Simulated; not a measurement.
# RuPt4: a trial structure relaxed

The task: take a trial cell of RuPt4 to zero force and stress.

Computed with an electronic-structure code (DFT PBE, scalar-relativistic, plane waves, PAW, unless a step's input says otherwise).

2 further runs of the same task are left out: 1 that didn't finish, 1 set aside as unsound or not needed.

**1. The structure to begin with**

Symmetry: Cmmm, No. 65, orthorhombic system. Conventional cell: a = 6.829 Å, b = 7.264 Å, c = 3.038 Å, α = 90.00°, β = 90.00°, γ = 90.00°. Ru (site symmetry mmm) is surrounded by 6 Pt at 1.91 to 2.01 Å. Pt (site symmetry 2mm) has 1 Ru at 1.91 Å as nearest neighbours. Pt (site symmetry m2m) has 2 Ru at 2.01 Å as nearest neighbours.

As a file:

```cif
data_structure
_symmetry_space_group_name_H-M 'P 1'
_symmetry_Int_Tables_number 1
_cell_length_a 4.9852
_cell_length_b 4.9852
_cell_length_c 3.0381
_cell_angle_alpha 90.000
_cell_angle_beta 90.000
_cell_angle_gamma 93.540
_cell_volume 75.36
loop_
_atom_site_label
_atom_site_type_symbol
_atom_site_fract_x
_atom_site_fract_y
_atom_site_fract_z
_atom_site_occupancy
Ru1 Ru 0.00000 0.00000 0.00000 1
Pt1 Pt 0.27967 0.27967 0.00000 1
Pt2 Pt 0.18155 0.81845 0.50000 1
Pt3 Pt 0.81845 0.18155 0.50000 1
Pt4 Pt 0.72033 0.72033 0.00000 1
```

Recipe of the guess: species swapped into a database cell of OsCl4 (Cmmm, No. 65), with Ru on the Os sites and Pt on the Cl sites. Its size is a rough estimate.

**2. A first look at the guess**

Input file input.yaml:

```yaml
crystal:
  lattice:
    - [3.41446212, -3.63224509, 0.0]
    - [3.41446212, 3.63224509, 0.0]
    - [0.0, 0.0, 3.03805288]
  atoms:
    - { symbol: Ru, position: [0.0, 0.0, 0.0] }
    - { symbol: Pt, position: [0.27966765, 0.27966765, 0.0] }
    - { symbol: Pt, position: [0.18154614, 0.81845386, 0.5] }
    - { symbol: Pt, position: [0.81845386, 0.18154614, 0.5] }
    - { symbol: Pt, position: [0.72033235, 0.72033235, 0.0] }
basis:
  ecutwfc: 420
kpoints:
  mp_grid: { grid: [4, 4, 6] }
hamiltonian:
  xc: pbe
scf:
  occupations: { method: gaussian, width: 0.1 }
  lower_state_search: "off"
output:
  forces: true
  stress: true
  eigenvalues: true
```

Started as:

```bash
$ dft run input.yaml --threads 1 --pin off --max-ram 2560MiB --backend cpu --events-out ev --progress --plain --runs-dir out
```

Standard output, shortened:

```text
[...]
SCF converged after 8 iterations
Free energy (F): -55944.260505 eV
[...]
E sigma→0 (E₀):  -55944.249090 eV
Entropy (-TS):   -0.022830 eV (-4.566 meV/atom)
Fermi energy:    23.896592 eV
[...]
--- Forces (eV/Å), atoms counted from 1 ---
  atom   1  Ru     0.00000000     0.00000000     0.00000000
  atom   2  Pt    25.81443531     0.00000000     0.00000000
  atom   3  Pt     0.00000000   -28.37772444     0.00000000
  atom   4  Pt     0.00000000    28.37772444     0.00000000
  atom   5  Pt   -25.81443531     0.00000000     0.00000000
[...]
--- Stress (GPa, compression-positive) ---
      203.801062       0.000000       0.000000
        0.000000     151.111385       0.000000
        0.000000       0.000000     181.704155
  P = ⅓ Tr σ = 178.8722 GPa (1788.722 kbar)
--- Band table (eV; the first three rows and the last of 28) ---
[...]
```

Wall time 12 s (1 thread of Arm Neoverse N1, shared host); peak memory 0.38 GiB.

Read-out: pressure 178.9 GPa, largest force 28.38 eV/Å, gap on this mesh none (metal). A cheap, loose relaxation comes first.

(Continued in part 2 of 3.)
